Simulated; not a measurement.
**BiTeBr: an internal coordinate against the cell**

How does the energy of BiTeBr (P3m1, No. 156; 3 atoms in the cell) change over two coordinates at once? A grid of runs gives the map.

Program: an electronic-structure code. Level of theory: DFT PBE, scalar-relativistic, plane waves, PAW. These are calculated values, not measurements.

1 further run of the same task is left out (set aside as unsound or not needed).

## (1) Starting point

It takes space group P3m1 (No. 156, trigonal). Conventional cell: a = 4.346 Å, b = 4.346 Å, c = 7.218 Å, α = 90.00°, β = 90.00°, γ = 120.00°. Bi (site symmetry 3m) has 3 Te at 3.05 Å and 3 Br at 3.12 Å as nearest neighbours. Te (site symmetry 3m) has 3 Bi at 3.05 Å as nearest neighbours. Br (site symmetry 3m) is surrounded by 3 Bi at 3.12 Å.

Coordinates:

```cif
data_structure
_symmetry_space_group_name_H-M 'P3m1'
_symmetry_Int_Tables_number 156
_cell_length_a 4.3463
_cell_length_b 4.3463
_cell_length_c 7.2178
_cell_angle_alpha 90.000
_cell_angle_beta 90.000
_cell_angle_gamma 120.000
_cell_volume 118.08
loop_
_atom_site_label
_atom_site_type_symbol
_atom_site_symmetry_multiplicity
_atom_site_Wyckoff_symbol
_atom_site_fract_x
_atom_site_fract_y
_atom_site_fract_z
_atom_site_occupancy
Bi1 Bi 1 a 0.00000 0.00000 0.00503 1
Te1 Te 1 b 0.33333 0.66667 0.24635 1
Br1 Br 1 c 0.66667 0.33333 0.74862 1
```

It goes back to an entry of the Materials Project.

It is the result of an earlier relaxation at this level (volume 39.36 Å³/atom; gap on the mesh: 1.37 eV).

## (2) Setting up the map

Atoms count from 1 in the order of the input.

The energy is mapped over a free internal coordinate and the cell.

The axes are (1) shift of Te2 along [0 0 1], its symmetry partners moved as symmetry demands (measured in the relaxed cell): 5 values from −0.367 Å; (2) volume per atom at fixed shape: 5 values from 36.21 to 42.51 Å³.

Nothing else is relaxed (all other coordinates fixed). Energies count from the relaxed crystal. Points are written as (first, second).

Of the runs on the grid, 8 are shown in the steps below; the others differ only in the two coordinates.

## (3) Grid point (−0.367 Å, 36.21 Å³)

File input.yaml:

```yaml
crystal:
  lattice:
    - [4.2271496311, 0.0, 0.0]
    - [-2.1135748156, 3.6608189661, 0.0]
    - [0.0, 0.0, 7.0199803949]
  atoms:
    - { symbol: Bi, position: [0.0, 0.0, 0.0050287113] }
    - { symbol: Te, position: [0.3333333333, 0.6666666667, 0.1955076134] }
    - { symbol: Br, position: [0.6666666667, 0.3333333333, 0.7486174209] }
basis:
  ecutwfc: 420
kpoints:
  mp_grid: { grid: [9, 9, 4] }
hamiltonian:
  xc: pbe
  pseudopotentials: { kind: paw }
scf:
  occupations: { method: gaussian, width: 0.05 }
output:
  forces: true
  stress: true
  eigenvalues: true
```

Run with:

```sh
$ dft run input.yaml --threads 1 --pin off --max-ram 2048MiB --backend cpu --events-out ev --progress --plain --runs-dir out
```

The log of the run (excerpt; [...] marks lines left out):

```text
Warning: RAYON_NUM_THREADS=1 ignored (pool sized by the plan → 1); use --threads N
[...]
Pseudopotentials: kind: paw
Pseudopotential: Bi, paw, valence charge 15, recommended cutoff 420 eV (normal), Bi.paw
Pseudopotential: Te, paw, valence charge 16, recommended cutoff 420 eV (normal), Te.paw
Pseudopotential: Br, paw, valence charge 7, recommended cutoff 420 eV (normal), Br.paw
Functional definition: PBE
[...]
Crystal: 3 atoms, lattice volume = 108.633 Å³
Basis set: ecut = 420 eV, 2105 PW (Γ), exchange–correlation on 60×60×96 points (8 copies of the dense FFT grid, shifted against one another)
Bands: 23, of which v1, the nominal top of the filled ones, is band 19 counted from 1 (18 counted from 0)
Symmetry: 6 space group operations
Space group: P3m1 (ITA 156), of the structure as read, at distance tolerance 4.8e-5 Å
k-points: 43 of 324 (time reversal used)
[...]
SCF iter   1: F=—  HF=-22160.336527 eV  |F-HF|=—  |Δ(HF+E_count)|=         —  Δρ=2.52e-3  dr2=2.22e-2  ethr=1.77e-3  ⟨swp⟩=7.1  Hψ=5305  notcnv=0
[...]
SCF iter   7: F=-22160.332934 eV  HF=-22160.332934 eV  |F-HF|=1.86e-8  |Δ(HF+E_count)|=   2.04e-7  Δρ=2.19e-6  dr2=7.95e-9  ethr=2.63e-10  ⟨swp⟩=6.9  Hψ=4767  notcnv=0
[...]
SCF converged after 7 iterations
Free energy (F): -22160.332934 eV
[...]
E sigma→0 (E₀):  -22160.332934 eV
Fermi energy:    6.241059 eV
[...]
--- Forces (eV/Å), atoms counted from 1 ---
  atom   1  Bi    -0.00000000     0.00000000    -2.87883756
  atom   2  Te     0.00000000    -0.00000000     3.56915046
  atom   3  Br    -0.00000000     0.00000000    -0.69032693
[...]
--- Stress (GPa, compression-positive) ---
       10.503473       0.000000       0.000000
        0.000000      10.503473      -0.000000
        0.000000      -0.000000       8.827029
  P = ⅓ Tr σ = 9.9447 GPa (99.447 kbar)
--- Band table (eV; the first three rows and the last of 43) ---
  k-point 0: bands = ["-30.4652", "-30.4652", "-30.3806", "-30.3806", "-30.3462", "-16.9557", "-16.9557", "-16.9227", "-16.9099", "-16.9099", "-8.9104", "-7.1656", "-1.7752", "3.7610", "3.7610", "3.8397", "4.4078", "4.4078", "5.2854", "6.7467", "8.1425", "8.1425", "11.7099"]
[...]
```

Run time: 19 s. Hardware: 1 thread of Arm Neoverse N1, shared host; peak memory 0.37 GiB.

Energy on the map's scale: 294 meV/atom.

## (4) Grid point (0.000 Å, 42.51 Å³)

File input.yaml:

```yaml
crystal:
  lattice:
    - [4.4592423692, 0.0, 0.0]
    - [-2.2296211846, 3.8618171733, 0.0]
    - [0.0, 0.0, 7.4054142247]
  atoms:
    - { symbol: Bi, position: [0.0, 0.0, 0.0050287113] }
    - { symbol: Te, position: [0.3333333333, 0.6666666667, 0.2463538678] }
    - { symbol: Br, position: [0.6666666667, 0.3333333333, 0.7486174209] }
basis:
  ecutwfc: 420
kpoints:
  mp_grid: { grid: [9, 9, 4] }
hamiltonian:
  xc: pbe
  pseudopotentials: { kind: paw }
scf:
  occupations: { method: gaussian, width: 0.05 }
output:
  forces: true
  stress: true
  eigenvalues: true
```

Run with:

```sh
$ dft run input.yaml --threads 1 --pin off --max-ram 2048MiB --backend cpu --events-out ev --progress --plain --runs-dir out
```

The log of the run (excerpt; [...] marks lines left out):

```text
[...]
SCF converged after 7 iterations
Free energy (F): -22161.142179 eV
[...]
E sigma→0 (E₀):  -22161.142179 eV
Fermi energy:    4.417955 eV
[...]
--- Forces (eV/Å), atoms counted from 1 ---
  atom   1  Bi     0.00000000    -0.00000000     0.24255823
  atom   2  Te    -0.00000000    -0.00000000    -0.57543787
  atom   3  Br     0.00000000     0.00000000     0.33285976
[...]
--- Stress (GPa, compression-positive) ---
       -2.326089       0.000000      -0.000000
        0.000000      -2.326089       0.000000
       -0.000000       0.000000      -2.217455
  P = ⅓ Tr σ = -2.2899 GPa (-22.899 kbar)
--- Band table (eV; the first three rows and the last of 43) ---
  k-point 0: bands = ["-31.8881", "-31.8881", "-31.8713", "-31.8713", "-31.8649", "-18.6933", "-18.6933", "-18.6909", "-18.6837", "-18.6837", "-10.0035", "-7.4992", "-4.3958", "2.2242", "2.3669", "2.3669", "3.2639", "3.4503", "3.4503", "5.3693", "6.1517", "6.1517", "9.7625"]
[...]
```

Run time: 22 s. Hardware: 1 thread of Arm Neoverse N1, shared host; peak memory 0.39 GiB.

On the map this point reads 24 meV/atom.

## (5) Point (−0.367 Å, 39.36 Å³)

File input.yaml:

```yaml
crystal:
  lattice:
    - [4.3462911957, 0.0, 0.0]
    - [-2.1731455979, 3.7639985877, 0.0]
    - [0.0, 0.0, 7.2178374666]
  atoms:
    - { symbol: Bi, position: [0.0, 0.0, 0.0050287113] }
    - { symbol: Te, position: [0.3333333333, 0.6666666667, 0.1955076134] }
    - { symbol: Br, position: [0.6666666667, 0.3333333333, 0.7486174209] }
basis:
  ecutwfc: 420
kpoints:
  mp_grid: { grid: [9, 9, 4] }
hamiltonian:
  xc: pbe
  pseudopotentials: { kind: paw }
scf:
  occupations: { method: gaussian, width: 0.05 }
output:
  forces: true
  stress: true
  eigenvalues: true
```

Run with:

```sh
$ dft run input.yaml --threads 1 --pin off --max-ram 2048MiB --backend cpu --events-out ev --progress --plain --runs-dir out
```

The log of the run (excerpt; [...] marks lines left out):

```text
Warning: RAYON_NUM_THREADS=1 ignored (pool sized by the plan → 1); use --threads N
[...]
[... 5 set-up lines as earlier in the session ...]
[...]
Crystal: 3 atoms, lattice volume = 118.080 Å³
Basis set: ecut = 420 eV, 2311 PW (Γ), exchange–correlation on 60×60×100 points (8 copies of the dense FFT grid, shifted against one another)
Bands: 23, of which v1, the nominal top of the filled ones, is band 19 counted from 1 (18 counted from 0)
[... 1 set-up line as earlier in the session ...]
Space group: P3m1 (ITA 156), of the structure as read, at distance tolerance 4.9e-5 Å
k-points: 43 of 324 (time reversal used)
[...]
SCF iter   1: F=—  HF=-22160.768962 eV  |F-HF|=—  |Δ(HF+E_count)|=         —  Δρ=2.50e-3  dr2=2.65e-2  ethr=1.77e-3  ⟨swp⟩=7.3  Hψ=5223  notcnv=0
[...]
SCF iter   7: F=-22160.763724 eV  HF=-22160.763724 eV  |F-HF|=2.30e-8  |Δ(HF+E_count)|=   3.29e-7  Δρ=2.13e-6  dr2=9.00e-9  ethr=2.63e-10  ⟨swp⟩=7.0  Hψ=4856  notcnv=0
[...]
SCF converged after 7 iterations
Free energy (F): -22160.763724 eV
[...]
E sigma→0 (E₀):  -22160.763724 eV
Fermi energy:    5.196991 eV
[...]
--- Forces (eV/Å), atoms counted from 1 ---
  atom   1  Bi     0.00000000    -0.00000000    -2.26291498
  atom   2  Te    -0.00000000     0.00000000     2.44156215
  atom   3  Br     0.00000000    -0.00000000    -0.17866768
[...]
--- Stress (GPa, compression-positive) ---
        5.065129       0.000000       0.000000
       -0.000000       5.065129      -0.000000
        0.000000      -0.000000       4.858293
  P = ⅓ Tr σ = 4.9962 GPa (49.962 kbar)
--- Band table (eV; the first three rows and the last of 43) ---
[... band rows left out ...]
[...]
```

It took 21 s on 1 thread of Arm Neoverse N1, shared host; peak memory 0.38 GiB.

On the map this point reads 150 meV/atom.

## (6) Grid point (−0.367 Å, 42.51 Å³)

input.yaml: that of step 5 with these lines changed.

```diff
@@ -2,5 +2,5 @@
   lattice:
-    - [4.3462911957, 0.0, 0.0]
-    - [-2.1731455979, 3.7639985877, 0.0]
-    - [0.0, 0.0, 7.2178374666]
+    - [4.4592423692, 0.0, 0.0]
+    - [-2.2296211846, 3.8618171733, 0.0]
+    - [0.0, 0.0, 7.4054142247]
   atoms:
```

Run with:

```sh
$ dft run input.yaml --threads 1 --pin off --max-ram 2048MiB --backend cpu --events-out ev --progress --plain --runs-dir out
```

The log of the run (excerpt; [...] marks lines left out):

```text
Warning: RAYON_NUM_THREADS=1 ignored (pool sized by the plan → 1); use --threads N
[...]
[... 5 set-up lines as earlier in the session ...]
[...]
Crystal: 3 atoms, lattice volume = 127.527 Å³
Basis set: ecut = 420 eV, 2539 PW (Γ), exchange–correlation on 60×60×100 points (8 copies of the dense FFT grid, shifted against one another)
Bands: 23, of which v1, the nominal top of the filled ones, is band 19 counted from 1 (18 counted from 0)
[... 1 set-up line as earlier in the session ...]
Space group: P3m1 (ITA 156), of the structure as read, at distance tolerance 5.0e-5 Å
k-points: 43 of 324 (time reversal used)
[...]
SCF iter   1: F=—  HF=-22160.960666 eV  |F-HF|=—  |Δ(HF+E_count)|=         —  Δρ=2.45e-3  dr2=3.12e-2  ethr=1.77e-3  ⟨swp⟩=7.4  Hψ=5184  notcnv=0
[...]
SCF iter   7: F=-22160.953623 eV  HF=-22160.953623 eV  |F-HF|=2.75e-8  |Δ(HF+E_count)|=   5.81e-7  Δρ=2.23e-6  dr2=9.87e-9  ethr=2.63e-10  ⟨swp⟩=7.3  Hψ=4837  notcnv=0
[...]
SCF converged after 7 iterations
Free energy (F): -22160.953623 eV
[...]
E sigma→0 (E₀):  -22160.953623 eV
Fermi energy:    4.310085 eV
[...]
--- Forces (eV/Å), atoms counted from 1 ---
  atom   1  Bi    -0.00000000     0.00000000    -1.77006928
  atom   2  Te     0.00000000    -0.00000000     1.58103895
  atom   3  Br     0.00000000     0.00000000     0.18903224
[...]
--- Stress (GPa, compression-positive) ---
        1.415283       0.000000      -0.000000
        0.000000       1.415283      -0.000000
       -0.000000       0.000000       2.151209
  P = ⅓ Tr σ = 1.6606 GPa (16.606 kbar)
--- Band table (eV; the first three rows and the last of 43) ---
[... band rows left out ...]
[...]
```

It took 22 s on 1 thread of Arm Neoverse N1, shared host; peak memory 0.39 GiB.

Energy on the map's scale: 87 meV/atom.

(Continued in part 2 of 2.)
